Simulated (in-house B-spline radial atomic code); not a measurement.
# Cm⁴³⁺: starting-point dependence of G0W0 and RPA

Question: which mean-field start gives which removal energy for Cm⁴³⁺, before and after G0W0?

The numbers are computed with an in-house B-spline radial atomic code, version 1 (RPA, second order, AC-SOSEX and G0W0 (contour deformation) on a scalar-relativistic mean field, all electrons; no spin-orbit coupling, Breit or QED terms, no two-electron picture change), except any that are marked as measured or tabulated.

## 1. The system

| Item | Value |
| --- | --- |
| element | curium (Z = 96) |
| charge | +43 |
| electrons | 53 |
| configuration | [Kr] 4d10 4f7 |
| Hamiltonian | scalar-relativistic (spin-free one-electron X2C), finite nucleus |
| starts | Hartree-Fock, PBE, SCAN, BHandHLYP, exchange-only LDA |

The outer shells:

Cm43+
```
[Kr] core
4d [↑↓][↑↓][↑↓][↑↓][↑↓]
4f [↑ ][↑ ][↑ ][↑ ][↑ ][↑ ][↑ ]
```

## 2. The run with the Hartree-Fock start

Settings of the run:

```ini
Z = 96
electrons = 53.0
configuration = [Kr] 4d10 4f7
hamiltonian = x2c
method = hf
lmax = 9
rms_radius = 5.815319278795736
spin_polarised = True
box_radius = 2.34
intervals = 60
```

The run is started by

```sh
> python run_gw.py task.json out
```

task.json lists these runs, among others, and the program works through them in turn.

From the run's result record (rounded, not every field):

```text
{
  "status": "converged",
  "energies [hartree]": {
    "mean_field": -30126.94325,
    "exx_total": -30126.94325,
    "exchange": -449.570354,
    "rpa": -4.8130544,
    "rpa_summed": -4.6965067,
    "direct_second_order": -5.0560113,
    "second_order_exchange": 1.3934761,
    "sosex": 1.3609945
  },
  "rpa_by_multipole [hartree]": [-0.975731, -1.673, -0.782618, -0.544057, -0.308389, -0.201749, -0.110448, -0.0605589, -0.0263622, -0.0100693, -0.0029006, -0.000591351, -3.51384e-05],
  "polarisability [bohr^3: independent particles, RPA]": [0.0202338, 0.0166121],
  "gap [hartree]": 15.72182,
  "levels [hartree]": [
    {"name": "4f up", "occ": 1, "e": -77.76305, "sx": -6.802418, "vxc": -6.802418, "sc": 0.06247378, "z": 0.9948558, "qp": -77.70719, "tail": -0.006610021},
    {"name": "4d down", "occ": 1, "e": -90.60932, "sx": -6.075862, "vxc": -6.075862, "sc": -0.003630963, "z": 0.9944575, "qp": -90.61844, "tail": -0.005490538},
    {"name": "4d up", "occ": 1, "e": -92.03118, "sx": -7.545196, "vxc": -7.545196, "sc": 0.4168006, "z": 0.9354964, "qp": -91.61955, "tail": -0.005161712},
    {"name": "4p down", "occ": 1, "e": -106.1473, "sx": -7.340986, "vxc": -7.340986, "sc": 0.6110121, "z": 0.8667914, "qp": -105.5406, "tail": -0.004265117},
    {"name": "4f down", "occ": 0, "e": -73.85686, "sx": -2.838959, "vxc": -2.838959, "sc": -0.2270496, "z": 0.9950287, "qp": -74.09081, "tail": -0.006905405}
  ]
}
```

It took 7.1 s on 1 thread, shared host.

In the record, exx_total is the Hartree-Fock functional on the start's orbitals, rpa_summed the RPA energy up to lmax and rpa the same with the tail beyond it, gap the smallest same-spin excitation energy of the start. For a level, e is the start's value, sx and sc the exchange and correlation self-energies, vxc the start's own term, z the quasi-particle weight, and qp = e + sx − vxc + sc + tail. Deeper levels of weight under 0.85 meet poles of the self-energy and are not shown.

G0W0 moves 4f↑ up by 1.52 eV, to -2114.52 eV.

The largest part of the RPA energy comes from multipole 1 (36 % of the sum).

## 3. The run with the PBE start

Settings: those of step 2 with these lines changed.

```diff
@@ -4,3 +4,3 @@
 hamiltonian = x2c
-method = hf
+method = pbe,pbe
 lmax = 9
```

Result record:

```text
{
  "status": "converged",
  "energies [hartree]": {
    "mean_field": -30133.14371,
    "exx_total": -30126.8957,
    "exchange": -449.4800201,
    "rpa": -4.9734272,
    "rpa_summed": -4.8557151,
    "direct_second_order": -5.2468536,
    "second_order_exchange": 1.4406444,
    "sosex": 1.4040067
  },
  "rpa_by_multipole [hartree]": [-1.0138, -1.73903, -0.806416, -0.560053, -0.315833, -0.20648, -0.112313, -0.0614002, -0.0266608, -0.0101688, -0.00292719, -0.000596384, -3.54346e-05],
  "polarisability [bohr^3: independent particles, RPA]": [0.0229741, 0.0183623],
  "gap [hartree]": 12.95261,
  "levels [hartree]": [
    {"name": "4f up", "occ": 1, "e": -76.14131, "sx": -6.802115, "vxc": -5.174416, "sc": 0.07910652, "z": 0.9937219, "qp": -77.69658, "tail": -0.006671652},
    {"name": "4d down", "occ": 1, "e": -89.2323, "sx": -6.096423, "vxc": -4.709286, "sc": 0.005511475, "z": 0.9932141, "qp": -90.61947, "tail": -0.005538644},
    {"name": "4f down", "occ": 0, "e": -75.49075, "sx": -2.874192, "vxc": -4.509245, "sc": -0.2476735, "z": 0.9939388, "qp": -74.11038, "tail": -0.007007918}
  ]
}
```

Run time: 7.3 s. Hardware: 1 thread, shared host.

Highest level 4f↑: -2071.91 eV in the start, -2114.23 eV after G0W0, weight 0.99.

## 4. The run with the SCAN start

Settings: those of step 3 with these lines changed.

```diff
@@ -4,3 +4,3 @@
 hamiltonian = x2c
-method = pbe,pbe
+method = scan,scan
 lmax = 9
```

Result record:

```text
{
  "status": "converged",
  "energies [hartree]": {
    "mean_field": -30133.54674,
    "exx_total": -30126.91717,
    "exchange": -449.5458717,
    "rpa": -4.9418788,
    "rpa_summed": -4.8249824,
    "direct_second_order": -5.2103905,
    "second_order_exchange": 1.4308415,
    "sosex": 1.3949155
  },
  "rpa_by_multipole [hartree]": [-1.00554, -1.72955, -0.801623, -0.556614, -0.313835, -0.205132, -0.111575, -0.0609946, -0.0264847, -0.0101003, -0.00290664, -0.000592022, -3.51643e-05],
  "polarisability [bohr^3: independent particles, RPA]": [0.0226461, 0.018137],
  "gap [hartree]": 13.27089,
  "levels [hartree]": [
    {"name": "4f up", "occ": 1, "e": -76.24027, "sx": -6.804168, "vxc": -5.279606, "sc": 0.07697101, "z": 0.9938937, "qp": -77.69448, "tail": -0.006621771},
    {"name": "4d down", "occ": 1, "e": -89.33229, "sx": -6.093893, "vxc": -4.812585, "sc": 0.004157477, "z": 0.993398, "qp": -90.61493, "tail": -0.005488538},
    {"name": "4f down", "occ": 0, "e": -75.36597, "sx": -2.871923, "vxc": -4.387035, "sc": -0.2439034, "z": 0.9941038, "qp": -74.10171, "tail": -0.006945975}
  ]
}
```

Wall time 6.1 s (1 thread, shared host).

The 4f↑ level moves from -2074.60 to -2114.17 eV (weight 0.99).

## 5. The run with the BHandHLYP start

Settings: those of step 4 with these lines changed.

```diff
@@ -4,3 +4,3 @@
 hamiltonian = x2c
-method = scan,scan
+method = bhandhlyp
 lmax = 9
```

Result record:

```text
{
  "status": "converged",
  "energies [hartree]": {
    "mean_field": -30132.37686,
    "exx_total": -30126.93024,
    "exchange": -449.5289539,
    "rpa": -4.8913336,
    "rpa_summed": -4.774219,
    "direct_second_order": -5.148668,
    "second_order_exchange": 1.4162827,
    "sosex": 1.3818514
  },
  "rpa_by_multipole [hartree]": [-0.994658, -1.70486, -0.794274, -0.551851, -0.312034, -0.204047, -0.11136, -0.0609695, -0.0265079, -0.0101178, -0.0029135, -0.000593776, -3.52773e-05],
  "polarisability [bohr^3: independent particles, RPA]": [0.0215078, 0.0174439],
  "gap [hartree]": 14.28611,
  "levels [hartree]": [
    {"name": "4f up", "occ": 1, "e": -76.97033, "sx": -6.801747, "vxc": -6.005756, "sc": 0.0702249, "z": 0.9943358, "qp": -77.70274, "tail": -0.006640796},
    {"name": "4d down", "occ": 1, "e": -89.94468, "sx": -6.086523, "vxc": -5.416487, "sc": 0.0005829999, "z": 0.9938858, "qp": -90.61964, "tail": -0.005514685},
    {"name": "4f down", "occ": 0, "e": -74.70024, "sx": -2.856894, "vxc": -3.697875, "sc": -0.2372542, "z": 0.9945181, "qp": -74.10347, "tail": -0.006957203}
  ]
}
```

It took 7.3 s on 1 thread, shared host.

G0W0 moves 4f↑ down by 19.9 eV, to -2114.40 eV.

## 6. The run with the exchange-only LDA start

Settings: those of step 5 with these lines changed.

```diff
@@ -4,3 +4,3 @@
 hamiltonian = x2c
-method = bhandhlyp
+method = lda,
 lmax = 9
```

Result record:

```text
{
  "status": "converged",
  "energies [hartree]": {
    "mean_field": -30107.80816,
    "exx_total": -30126.88441,
    "exchange": -449.2566148,
    "rpa": -4.9755286,
    "rpa_summed": -4.8578766,
    "direct_second_order": -5.2496506,
    "second_order_exchange": 1.4409655,
    "sosex": 1.4042393
  },
  "rpa_by_multipole [hartree]": [-1.01569, -1.73946, -0.80654, -0.560015, -0.315773, -0.2064, -0.112261, -0.0613684, -0.0266478, -0.0101639, -0.0029255, -0.000595979, -3.5404e-05],
  "polarisability [bohr^3: independent particles, RPA]": [0.0230237, 0.0183994],
  "gap [hartree]": 12.94706,
  "levels [hartree]": [
    {"name": "4f up", "occ": 1, "e": -76.04141, "sx": -6.801323, "vxc": -5.059791, "sc": 0.08010015, "z": 0.9936795, "qp": -77.70951, "tail": -0.00666655},
    {"name": "4d down", "occ": 1, "e": -89.08974, "sx": -6.095908, "vxc": -4.552135, "sc": 0.006718553, "z": 0.9931793, "qp": -90.63233, "tail": -0.005531454},
    {"name": "4f down", "occ": 0, "e": -75.38678, "sx": -2.874851, "vxc": -4.392159, "sc": -0.2476362, "z": 0.9939337, "qp": -74.12411, "tail": -0.007003168}
  ]
}
```

Wall time 7.4 s (1 thread, shared host).

The 4f↑ level moves from -2069.19 to -2114.58 eV (weight 0.99).

## 7. The members side by side

```csv
start,level,mean field (eV),G0W0 (eV),weight,RPA (hartree),RPA+SOSEX (hartree),α RPA (bohr³),time,miss (eV)
Hartree-Fock,4f↑,-2116.04,-2114.52,0.995,-4.81305,-3.45206,0.01661,7.1 s,+54.5
PBE,4f↑,-2071.91,-2114.23,0.994,-4.97343,-3.56942,0.01836,7.3 s,+54.2
SCAN,4f↑,-2074.60,-2114.17,0.994,-4.94188,-3.54696,0.01814,6.1 s,+54.2
BHandHLYP,4f↑,-2094.47,-2114.40,0.994,-4.89133,-3.50948,0.01744,7.3 s,+54.4
exchange-only LDA,4f↑,-2069.19,-2114.58,0.994,-4.97553,-3.57129,0.01840,7.4 s,+54.6
```

The miss is the G0W0 removal energy (the level with its sign changed) less the tabulated theoretical ionisation energy, 2060.0 ± 100 eV. Times are single runs on a shared host.

## 8. What came out

| quantity | value |
| --- | --- |
| highest level, mean field (range over the runs) | -2116.04 to -2069.19 eV |
| highest level, G0W0 (range over the runs) | -2114.58 to -2114.17 eV |
| RPA correlation energy | -4.976 to -4.813 hartree |
| RPA+SOSEX | -3.5713 to -3.4521 hartree |
| tabulated theoretical ionisation energy (4f shell) | 2060.0 ± 100 eV (NIST Atomic Spectra Database, ionization energies) |
| G0W0 removal energy less that value | +54.2 to +54.6 eV |

What this shows: G0W0 turns a spread of 46.8 eV among the starts into one of 0.41 eV, 0.87 % of it. Semilocal starts leave the level too high; G0W0 lowers it by 40 to 45 eV. RPA gives the most correlation on exchange-only LDA and the least on Hartree-Fock (3.3 % apart); over the runs it loosely follows the gap of the start, as smaller excitation energies give more correlation. All G0W0 removal energies agree with the tabulated theoretical ionisation energy, 2060.0 ± 100 eV, within its uncertainty. Read as a removal energy, the bare PBE level is off by +11.9 eV (+0.58 %). Spin-orbit coupling, which splits the 4f shell strongly in so heavy an element, is left out.
